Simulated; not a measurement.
# C₄H₂AlF: Born-Oppenheimer dynamics

Aim: follow C₄H₂AlF for 20 steps with a Nosé-Hoover thermostat (1500 K) and see how far bonds stretch and how energy moves between motion and potential.

Method: BLYP/def2-SVP; program: unnamed code, Gaussian basis.

## (1) The relaxed structure

An earlier PBE0-D4 in a triple-zeta def2 set relaxation fixed the geometry.

8 atoms, charge 0, spin multiplicity 1.

Atoms are counted from 1 here; the program's logs count them from 0.

Bond lengths: F1–Al2 1.647 Å, Al2–C4 1.880 Å, Al2–H7 1.568 Å, C3–C4 1.333 Å, C3–C5 1.546 Å, C3–C6 1.447 Å, C4–C5 1.520 Å, C5–C6 1.318 Å, C6–H8 1.069 Å. Angles: F1–Al2–C4 117.7°, F1–Al2–H7 119.8°, C4–Al2–H7 122.5°, C4–C3–C5 63.2°, C4–C3–C6 115.4°, C5–C3–C6 52.1°, Al2–C4–C3 150.0°, Al2–C4–C5 144.8°, C3–C4–C5 65.2°, C3–C5–C4 51.5°, C3–C5–C6 60.1°, C4–C5–C6 111.6°, C3–C6–C5 67.8°, C3–C6–H8 141.9°, C5–C6–H8 150.3°.

## (2) Dynamics

in.yaml reads:

```yaml
crystal:
  periodic: [false, false, false]
  atoms:
    - {symbol: F, position_ang: [-1.616113, -2.168190, -1.494580]}
    - {symbol: Al, position_ang: [-0.161014, -1.828940, -0.800855]}
    - {symbol: C, position_ang: [0.829536, 0.755293, 0.611332]}
    - {symbol: C, position_ang: [0.066831, -0.126898, -0.034481]}
    - {symbol: C, position_ang: [-0.601665, 1.209656, 0.243725]}
    - {symbol: C, position_ang: [0.206065, 2.032736, 0.882462]}
    - {symbol: H, position_ang: [0.972808, -2.912708, -0.798746]}
    - {symbol: H, position_ang: [0.395752, 2.981952, 1.335342]}
basis:
  gaussian: {orbitals: def2-SVP}
hamiltonian: {xc: {name: BLYP}}
md: {timestep: 0.5 fs, n_steps: 20, ensemble: nvt_nose_hoover, temperature: 1500, initial_velocities: maxwell_boltzmann, seed: 622}
```

The run is started by

```sh
$ dft run in.yaml --threads 2 --pin off --events-out ev --progress --plain --max-ram 4352MiB
```

The log of the run, cut to the lines that bear on the results:

```text
Functional definition: BLYP
  name "BLYP"
  cite "Becke, Phys. Rev. A 38, 3098 (1988) doi:10.1103/PhysRevA.38.3098"
  cite "Lee, Yang & Parr, Phys. Rev. B 37, 785 (1988) doi:10.1103/PhysRevB.37.785"
[...]
1089 factors; their error is unknown
[...]
mean field -13481.39142694 eV, -495.4319969249 hartree, gradient 4.2e-5 eV, S^2 0.000000; 0 other end points of the search recorded, 0 dependent functions left out
[...]
reference -13481.39176181 eV, -495.4320092311 hartree; 24, 24 occupied and 74, 74 virtual orbitals, 1089 factors
md step     0: t =     0.00 fs  T =  1500.0 K  F+E_penalty+E_count = -13481.39142694 eV  E_kin = 1.163340 eV  conserved = -13480.22808695 eV  (30 SCF iters)
[...]
md step     5: t =     2.50 fs  T =  1052.5 K  F+E_penalty+E_count = -13481.04192169 eV  E_kin = 0.816290 eV  conserved = -13480.22567815 eV  (32 SCF iters)
[...]
md step    10: t =     5.00 fs  T =   860.9 K  F+E_penalty+E_count = -13480.89305443 eV  E_kin = 0.667645 eV  conserved = -13480.22573326 eV  (34 SCF iters)
[...]
md step    15: t =     7.50 fs  T =  1004.8 K  F+E_penalty+E_count = -13481.00519981 eV  E_kin = 0.779261 eV  conserved = -13480.22692256 eV  (34 SCF iters)
[...]
md step    19: t =     9.50 fs  T =   983.1 K  F+E_penalty+E_count = -13480.98765382 eV  E_kin = 0.762459 eV  conserved = -13480.22699381 eV  (35 SCF iters)
[...]
md step    20: t =    10.00 fs  T =   941.9 K  F+E_penalty+E_count = -13480.95524351 eV  E_kin = 0.730510 eV  conserved = -13480.22675750 eV  (33 SCF iters)
Total energy: -13480.95558644 eV, -495.4159800818 hartree
Atom 0 at    -1.602569    -2.163053    -1.488260 Å, force    -3.786593    -0.687062    -1.490333 eV/Å
Atom 1 at    -0.223814    -1.852110    -0.806072 Å, force     5.185477     0.043219     0.817834 eV/Å
Atom 2 at     0.889085     0.812008     0.642736 Å, force    -0.946137    -1.113364    -0.440459 eV/Å
Atom 3 at     0.222500    -0.188217     0.014867 Å, force     0.085151     1.560539     0.556730 eV/Å
Atom 4 at    -0.629362     1.231975     0.164400 Å, force     0.791082    -0.012010     0.855516 eV/Å
Atom 5 at     0.137443     2.045972     0.941223 Å, force    -0.537649    -0.703006    -1.134980 eV/Å
Atom 6 at     1.060922    -2.875473    -1.263467 Å, force    -0.986250     0.629480     0.572527 eV/Å
Atom 7 at     0.316604     3.099293     1.103408 Å, force     0.194918     0.282202     0.263165 eV/Å
Dipole moment:     0.119271     0.296031     0.274884 e Å
```

Wall time 35 s (2 threads of Arm Neoverse V1, shared host).

## (3) Frames and traces

Step by step, with energies from the first frame:

```
time (fs)  T (K)  potential (meV)  conserved (meV)  Al2–H7 (Å)
      0.0   1500              0.0             0.00       1.568
      0.5   1443             44.5             0.30       1.542
      1.0   1358            110.7             0.81       1.518
      1.5   1257            190.0             1.43       1.496
      2.0   1151            272.6             1.99       1.478
      2.5   1053            349.5             2.41       1.464
      3.0    970            413.8             2.66       1.455
      3.5    909            461.5             2.76       1.452
      4.0    871            490.9             2.73       1.455
      4.5    856            502.4             2.58       1.464
      5.0    861            498.4             2.35       1.477
      5.5    881            482.3             2.08       1.496
      6.0    912            458.7             1.80       1.517
      6.5    946            432.1             1.54       1.541
      7.0    978            406.7             1.33       1.567
      7.5   1005            386.2             1.16       1.593
      8.0   1021            373.9             1.04       1.619
      8.5   1023            371.9             0.97       1.644
      9.0   1011            381.8             0.98       1.667
      9.5    983            403.8             1.09       1.687
     10.0    942            436.2             1.33       1.705
```

Positions (Å) and forces (eV/Å) at 10.0 fs:

```xyz
8

F    -1.603   -2.163   -1.488   -3.787   -0.687   -1.490
Al   -0.224   -1.852   -0.806    5.185    0.043    0.818
C     0.889    0.812    0.643   -0.946   -1.113   -0.440
C     0.223   -0.188    0.015    0.085    1.561    0.557
C    -0.629    1.232    0.164    0.791   -0.012    0.856
C     0.137    2.046    0.941   -0.538   -0.703   -1.135
H     1.061   -2.875   -1.263   -0.986    0.629    0.573
H     0.317    3.099    1.103    0.195    0.282    0.263
```

## (4) What came out

| quantity | value |
| --- | --- |
| length | 20 steps of 0.5 fs |
| temperature, first and last frame | 1500, 942 K |
| temperature, second half | mean 960 K, from 861 to 1023 K |
| swing of the potential | 502 meV |
| largest change of the conserved energy | 2.76 meV |
| range of Al2–H7 | 1.452 to 1.705 Å |

What this shows: From 1500 K at the start the temperature swings between 856 and 1500 K: with 8 atoms it has no steady value yet; starting near a minimum, about half of the kinetic energy flows into the potential. The conserved energy moves by 2.76 meV, 0.5 % of the potential's swing, so the step is short enough for this stretch. Al2–H7 swings most, by 0.25 Å; no bond breaks. A run of 10 fs gives no averages.
